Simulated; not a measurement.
# ZrH₄ (singlet): correlated methods under varied settings

Aim: run ZrH₄ (singlet) at one geometry under a spread of methods and options, and see what each costs and gives.

The runs use an electronic-structure code, Gaussian basis; the settings change from run to run.

38 further runs of the same task are left out: 18 for a known fault of the program, 6 that didn't finish, 14 set aside as unsound or not needed. Runs told in other sessions of the task aren't counted.

## Step 1: The geometry

The geometry is a PBE0/def2-TZVP stationary point (not a proven minimum) of the parent state, kept for this charge and spin. No spin-orbit coupling is included. Elements past krypton take def2 core potentials.

5 atoms, charge 0, spin multiplicity 1.

Atoms are counted from 1 here; the program's logs count them from 0.

Bond lengths: Zr1–H2 1.937 Å, Zr1–H3 1.937 Å, Zr1–H4 1.937 Å, Zr1–H5 1.937 Å. Angles: H2–Zr1–H3 129.6°, H2–Zr1–H4 27.6°, H2–Zr1–H5 138.7°, H3–Zr1–H4 138.7°, H3–Zr1–H5 27.6°, H4–Zr1–H5 129.6°.

Coordinates:

```tsv
atom	x (Å)	y (Å)	z (Å)
Zr1	0.0000	0.0289	0.0000
H2	0.4626	-0.6539	-1.7522
H3	0.4626	-0.6539	1.7522
H4	-0.4626	-0.6539	-1.7522
H5	-0.4626	-0.6539	1.7522
```

## Step 2: CCSD on RHF/def2-SVP

in.yaml reads:

```yaml
crystal:
  periodic: [false, false, false]
  atoms:
    - {symbol: Zr, position_ang: [0.000000, 0.028898, 0.000000]}
    - {symbol: H, position_ang: [0.462564, -0.653853, -1.752161]}
    - {symbol: H, position_ang: [0.462564, -0.653853, 1.752161]}
    - {symbol: H, position_ang: [-0.462564, -0.653853, -1.752161]}
    - {symbol: H, position_ang: [-0.462564, -0.653853, 1.752161]}
basis:
  gaussian: {orbitals: def2-SVP}
magnetization: {spin_polarized: false}
correlation: {method: ccsd, electrons: outside_noble_gas}
```

Command:

```console
dft run in.yaml --threads 1 --pin off --events-out ev --progress --plain --max-ram 2393MiB
```

The program printed:

```text
Functional definition: HF
  name "HF"
  cite "Fock, Z. Phys. 61, 126 (1930) doi:10.1007/BF01340294"
  parent pbe
  exchange = exact_x
  correlation = 0
542 factors; integrals over basis functions are off by at most 9.0e-4 eV
mean field evaluation 1: about -1321.3160 eV, gradient 1.2e1 eV
mean field evaluation 2: about -1321.3190 eV, gradient 1.2e1 eV
mean field evaluation 4: about -1322.2858 eV, gradient 2.0e0 eV
mean field evaluation 8: about -1322.4064 eV, gradient 2.6e-1 eV
mean field evaluation 16: about -1321.3170 eV, gradient 1.2e1 eV
mean field evaluation 32: about -1318.7727 eV, gradient 3.2e-6 eV
mean field evaluation 64: about -1318.7782 eV, gradient 5.0e-2 eV
mean field evaluation 96: about -1320.7372 eV, gradient 3.9e0 eV
mean field evaluation 128: about -1315.9816 eV, gradient 9.7e0 eV
mean field evaluation 160: about -1307.9092 eV, gradient 1.3e1 eV
mean field evaluation 192: about -1312.2051 eV, gradient 1.4e1 eV
mean field evaluation 224: about -1318.1752 eV, gradient 1.3e-1 eV
mean field evaluation 256: about -1317.3686 eV, gradient 3.6e0 eV
mean field evaluation 288: about -1316.1688 eV, gradient 1.8e-3 eV
mean field evaluation 320: about -1309.7689 eV, gradient 2.4e1 eV
mean field evaluation 352: about -1321.6146 eV, gradient 1.9e0 eV
mean field evaluation 384: about -1320.3399 eV, gradient 3.8e-3 eV
mean field evaluation 416: about -1320.7156 eV, gradient 4.6e0 eV
mean field evaluation 448: about -1321.6075 eV, gradient 4.8e0 eV
mean field evaluation 480: about -1321.6088 eV, gradient 4.8e0 eV
mean field evaluation 512: about -1307.5078 eV, gradient 1.6e1 eV
mean field evaluation 544: about -1319.3941 eV, gradient 6.9e-3 eV
mean field evaluation 576: about -1320.3399 eV, gradient 1.6e-3 eV
mean field evaluation 608: about -1319.9007 eV, gradient 2.4e0 eV
mean field evaluation 640: about -1319.3029 eV, gradient 1.1e-2 eV
mean field evaluation 672: about -1317.2977 eV, gradient 3.4e0 eV
mean field evaluation 704: about -1315.9506 eV, gradient 8.5e-1 eV
mean field evaluation 736: about -1319.3077 eV, gradient 9.2e-5 eV
mean field evaluation 768: about -1320.7881 eV, gradient 2.9e0 eV
mean field evaluation 800: about -1322.4095 eV, gradient 1.0e-1 eV
mean field evaluation 832: about -1318.0462 eV, gradient 2.7e0 eV
mean field evaluation 864: about -1319.2261 eV, gradient 2.4e0 eV
mean field evaluation 896: about -1317.2348 eV, gradient 1.1e1 eV
mean field evaluation 928: about -1318.1727 eV, gradient 1.4e-1 eV
mean field evaluation 960: about -1321.2072 eV, gradient 1.2e0 eV
mean field -1322.40983720 eV, -48.5976651556 hartree, gradient 2.8e-6 eV, S^2 0.000000; 14 other end points of the search recorded, 0 dependent functions left out; unrestricted orbitals would lower it
mean field evaluation 992: about -1322.4661 eV, gradient 3.5e0 eV
determinant -1322.40983720 eV, -48.5976651556 hartree, with singles and doubles -1327.09811783 eV, -48.7699562908 hartree
determinant -1321.83774455 eV, -48.5766411385 hartree, with singles and doubles -1326.45804702 eV, -48.7464341223 hartree
determinant -1320.43190200 eV, -48.5249773778 hartree, with singles and doubles -1325.15401643 eV, -48.6985118821 hartree
determinant -1320.33994637 eV, -48.5215980707 hartree, with singles and doubles -1324.96239351 eV, -48.6914698697 hartree
determinant -1319.39410432 eV, -48.4868390165 hartree, with singles and doubles -1323.77732476 eV, -48.6479193965 hartree
determinant -1319.30770044 eV, -48.4836637323 hartree, with singles and doubles -1323.83396701 eV, -48.6500009606 hartree
determinant -1319.30286666 eV, -48.4834860940 hartree, with singles and doubles -1323.98606268 eV, -48.6555903735 hartree
determinant -1318.77271964 eV, -48.4640035504 hartree, with singles and doubles -1323.68201203 eV, -48.6444167181 hartree
4 core orbitals not correlated: weight in the atoms' cores, before any rotation towards them, 0.995 or more for the frozen orbitals, at most 0.004 for the correlated occupied ones
reference -1322.40983720 eV, -48.5976651556 hartree; 4, 4 occupied and 43, 43 virtual orbitals, 542 factors
second order -3.83245850 eV of doubles, -0.00000000 eV of singles
cycle   1  -4.68999745 eV  change   -1.7e-3 eV  update   3.4e-3
cycle   2  -4.69233576 eV  change   -2.3e-3 eV  update   2.8e-3
cycle   3  -4.69282556 eV  change   -4.9e-4 eV  update   1.6e-3
cycle   4  -4.69247352 eV  change    3.5e-4 eV  update   9.8e-4
cycle   5  -4.69383438 eV  change   -1.4e-3 eV  update   4.2e-4
cycle   6  -4.69425035 eV  change   -4.2e-4 eV  update   2.1e-4
cycle   7  -4.69414701 eV  change    1.0e-4 eV  update   1.5e-4
cycle   8  -4.69403876 eV  change    1.1e-4 eV  update   7.9e-5
cycle   9  -4.69399635 eV  change    4.2e-5 eV  update   4.0e-5
cycle  10  -4.69400015 eV  change   -3.8e-6 eV  update   2.4e-5
cycle  11  -4.69400205 eV  change   -1.9e-6 eV  update   1.5e-5
cycle  12  -4.69400717 eV  change   -5.1e-6 eV  update   8.8e-6
Total energy: -1327.10384437 eV, -48.7701667374 hartree
```

Run time: 5 s. Hardware: 1 thread of Arm Neoverse V1, shared host.

From the report: correlation -4.6940 eV; T1 0.021; largest double amplitude 0.14.

## Step 3: BCCD/def2-TZVP

in.yaml, as its differences from that of step 2:

```diff
@@ -9,4 +9,6 @@
 basis:
-  gaussian: {orbitals: def2-SVP}
+  gaussian: {orbitals: def2-TZVP}
 magnetization: {spin_polarized: false}
-correlation: {method: ccsd, electrons: outside_noble_gas}
+hamiltonian: {xc: {name: r2SCAN}, pseudopotentials: {relativity: scalar}}
+correlation: {method: bccd, electrons: outside_noble_gas}
+scf: {lower_state_search: off}
```

Same command.

The program printed:

```text
Functional definition: r2SCAN
  name "r2SCAN"
  cite "Furness, Kaplan, Ning, Perdew & Sun, J. Phys. Chem. Lett. 11, 8208 (2020) doi:10.1021/acs.jpclett.0c02405"
  cite "Furness, Kaplan, Ning, Perdew & Sun, J. Phys. Chem. Lett. 11, 9248 (2020) doi:10.1021/acs.jpclett.0c03077"
  parent r2scan
  parameter k0 = 0.174
  parameter k1 = 0.065
  parameter a1 = 4.9479
  exchange = r2scan_x(k0 = k0, k1 = k1, a1 = a1)
  correlation = r2scan_c
these checks for a lower state are left out or cut short: stability, starts, cluster_reference, orbital_swaps, neighbouring_geometries, increment
562 factors; integrals over basis functions are off by at most 9.4e-4 eV
mean field evaluation 1: about -1337.5239 eV, gradient 2.3e1 eV
mean field evaluation 2: about -1337.5113 eV, gradient 2.3e1 eV
mean field evaluation 4: about -1338.9895 eV, gradient 1.2e1 eV
mean field evaluation 8: about -1339.8520 eV, gradient 2.5e0 eV
mean field evaluation 16: about -1339.8633 eV, gradient 1.6e-2 eV
mean field -1339.86329372 eV, -49.2390678523 hartree, gradient 4.9e-6 eV, S^2 0.000000; 0 other end points of the search recorded, 0 dependent functions left out
4 core orbitals not correlated: weight in the atoms' cores, before any rotation towards them, 0.995 or more for the frozen orbitals, at most 0.005 for the correlated occupied ones
reference -1322.53672092 eV, -48.6023280461 hartree; 4, 4 occupied and 56, 56 virtual orbitals, 562 factors
second order -4.30098090 eV of doubles, -0.18180288 eV of singles
cycle   1  -4.85570040 eV  change   -3.8e-1 eV  update   8.3e-2
cycle   2  -5.06780393 eV  change   -2.1e-1 eV  update   4.3e-2
cycle   3  -5.14937953 eV  change   -8.2e-2 eV  update   2.5e-2
cycle   4  -5.16184467 eV  change   -1.2e-2 eV  update   1.4e-2
cycle   5  -5.16566606 eV  change   -3.8e-3 eV  update   7.6e-3
cycle   6  -5.16941754 eV  change   -3.8e-3 eV  update   4.2e-3
cycle   7  -5.17120349 eV  change   -1.8e-3 eV  update   2.3e-3
cycle   8  -5.17000229 eV  change    1.2e-3 eV  update   1.3e-3
cycle   9  -5.16935522 eV  change    6.5e-4 eV  update   6.7e-4
cycle  10  -5.16939329 eV  change   -3.8e-5 eV  update   3.7e-4
cycle  11  -5.16929391 eV  change    9.9e-5 eV  update   2.0e-4
cycle  12  -5.16931023 eV  change   -1.6e-5 eV  update   1.0e-4
cycle  13  -5.16924099 eV  change    6.9e-5 eV  update   4.9e-5
cycle  14  -5.16923944 eV  change    1.6e-6 eV  update   3.0e-5
cycle  15  -5.16923599 eV  change    3.5e-6 eV  update   1.6e-5
cycle  16  -5.16923043 eV  change    5.6e-6 eV  update   9.6e-6
cycle  17  -5.16922758 eV  change    2.8e-6 eV  update   5.9e-6
Total energy: -1327.70594850 eV, -48.7922936559 hartree
Relativity: scalar
Checks for a lower state left out: stability, starts, cluster_reference, orbital_swaps, neighbouring_geometries, increment
```

Wall time 3.4 s (1 thread of Arm Neoverse V1, shared host).

From the report: correlation -5.1692 eV; largest double amplitude 0.12.

## Step 4: CCSD on RHF/def2-SVP

in.yaml, as its differences from that of step 3:

```diff
@@ -9,6 +9,4 @@
 basis:
-  gaussian: {orbitals: def2-TZVP}
+  gaussian: {orbitals: def2-SVP}
 magnetization: {spin_polarized: false}
-hamiltonian: {xc: {name: r2SCAN}, pseudopotentials: {relativity: scalar}}
-correlation: {method: bccd, electrons: outside_noble_gas}
-scf: {lower_state_search: off}
+correlation: {method: ccsd, electrons: all}
```

Same command.

The program printed:

```text
Functional definition: HF
  name "HF"
  cite "Fock, Z. Phys. 61, 126 (1930) doi:10.1007/BF01340294"
  parent pbe
  exchange = exact_x
  correlation = 0
542 factors; integrals over basis functions are off by at most 9.0e-4 eV
mean field evaluation 1: about -1321.3160 eV, gradient 1.2e1 eV
mean field evaluation 2: about -1321.3190 eV, gradient 1.2e1 eV
mean field evaluation 4: about -1322.2858 eV, gradient 2.0e0 eV
mean field evaluation 8: about -1322.4064 eV, gradient 2.6e-1 eV
mean field evaluation 16: about -1321.3170 eV, gradient 1.2e1 eV
mean field evaluation 32: about -1318.7727 eV, gradient 3.2e-6 eV
mean field evaluation 64: about -1318.7782 eV, gradient 5.0e-2 eV
mean field evaluation 96: about -1320.7372 eV, gradient 3.9e0 eV
mean field evaluation 128: about -1315.9816 eV, gradient 9.7e0 eV
mean field evaluation 160: about -1307.9092 eV, gradient 1.3e1 eV
mean field evaluation 192: about -1312.2051 eV, gradient 1.4e1 eV
mean field evaluation 224: about -1318.1752 eV, gradient 1.3e-1 eV
mean field evaluation 256: about -1317.3686 eV, gradient 3.6e0 eV
mean field evaluation 288: about -1316.1688 eV, gradient 1.8e-3 eV
mean field evaluation 320: about -1309.7689 eV, gradient 2.4e1 eV
mean field evaluation 352: about -1321.6146 eV, gradient 1.9e0 eV
mean field evaluation 384: about -1320.3399 eV, gradient 3.8e-3 eV
mean field evaluation 416: about -1320.7156 eV, gradient 4.6e0 eV
mean field evaluation 448: about -1321.6075 eV, gradient 4.8e0 eV
mean field evaluation 480: about -1321.6088 eV, gradient 4.8e0 eV
mean field evaluation 512: about -1307.5078 eV, gradient 1.6e1 eV
mean field evaluation 544: about -1319.3941 eV, gradient 6.9e-3 eV
mean field evaluation 576: about -1320.3399 eV, gradient 1.6e-3 eV
mean field evaluation 608: about -1319.9007 eV, gradient 2.4e0 eV
mean field evaluation 640: about -1319.3029 eV, gradient 1.1e-2 eV
mean field evaluation 672: about -1317.2977 eV, gradient 3.4e0 eV
mean field evaluation 704: about -1315.9506 eV, gradient 8.5e-1 eV
mean field evaluation 736: about -1319.3077 eV, gradient 9.2e-5 eV
mean field evaluation 768: about -1320.7881 eV, gradient 2.9e0 eV
mean field evaluation 800: about -1322.4095 eV, gradient 1.0e-1 eV
mean field evaluation 832: about -1318.0462 eV, gradient 2.7e0 eV
mean field evaluation 864: about -1319.2261 eV, gradient 2.4e0 eV
mean field evaluation 896: about -1317.2348 eV, gradient 1.1e1 eV
mean field evaluation 928: about -1318.1727 eV, gradient 1.4e-1 eV
mean field evaluation 960: about -1321.2072 eV, gradient 1.2e0 eV
mean field -1322.40983720 eV, -48.5976651556 hartree, gradient 2.8e-6 eV, S^2 0.000000; 14 other end points of the search recorded, 0 dependent functions left out; unrestricted orbitals would lower it
mean field evaluation 992: about -1322.4661 eV, gradient 3.5e0 eV
determinant -1322.40983720 eV, -48.5976651556 hartree, with singles and doubles -1330.87032188 eV, -48.9085822328 hartree
determinant -1321.83774455 eV, -48.5766411385 hartree, with singles and doubles -1330.04529666 eV, -48.8782631152 hartree
determinant -1320.43190200 eV, -48.5249773778 hartree, with singles and doubles -1328.74693724 eV, -48.8305492864 hartree
determinant -1320.33994637 eV, -48.5215980707 hartree, with singles and doubles -1328.74859908 eV, -48.8306103579 hartree
determinant -1319.39410432 eV, -48.4868390165 hartree, with singles and doubles -1327.54157167 eV, -48.7862529189 hartree
determinant -1319.30770044 eV, -48.4836637323 hartree, with singles and doubles -1327.55184238 eV, -48.7866303605 hartree
determinant -1319.30286666 eV, -48.4834860940 hartree, with singles and doubles -1327.72972917 eV, -48.7931675794 hartree
determinant -1318.77271964 eV, -48.4640035504 hartree, with singles and doubles -1327.26444118 eV, -48.7760685614 hartree
reference -1322.40983720 eV, -48.5976651556 hartree; 8, 8 occupied and 43, 43 virtual orbitals, 542 factors
second order -7.84897921 eV of doubles, -0.00000000 eV of singles
cycle   1  -8.46031568 eV  change    1.7e-4 eV  update   4.2e-3
cycle   2  -8.46311312 eV  change   -2.8e-3 eV  update   3.5e-3
cycle   3  -8.46192590 eV  change    1.2e-3 eV  update   2.0e-3
cycle   4  -8.46193275 eV  change   -6.9e-6 eV  update   1.2e-3
cycle   5  -8.46383185 eV  change   -1.9e-3 eV  update   4.4e-4
cycle   6  -8.46395412 eV  change   -1.2e-4 eV  update   2.7e-4
cycle   7  -8.46352193 eV  change    4.3e-4 eV  update   1.6e-4
cycle   8  -8.46349024 eV  change    3.2e-5 eV  update   4.3e-5
cycle   9  -8.46348990 eV  change    3.4e-7 eV  update   2.1e-5
cycle  10  -8.46349185 eV  change   -2.0e-6 eV  update   8.2e-6
Total energy: -1330.87332906 eV, -48.9086927445 hartree
```

It took 6.5 s on 1 thread of Arm Neoverse V1, shared host.

From the report: correlation -8.4635 eV; T1 0.022; largest double amplitude 0.12.

(Continued in part 2 of 2.)
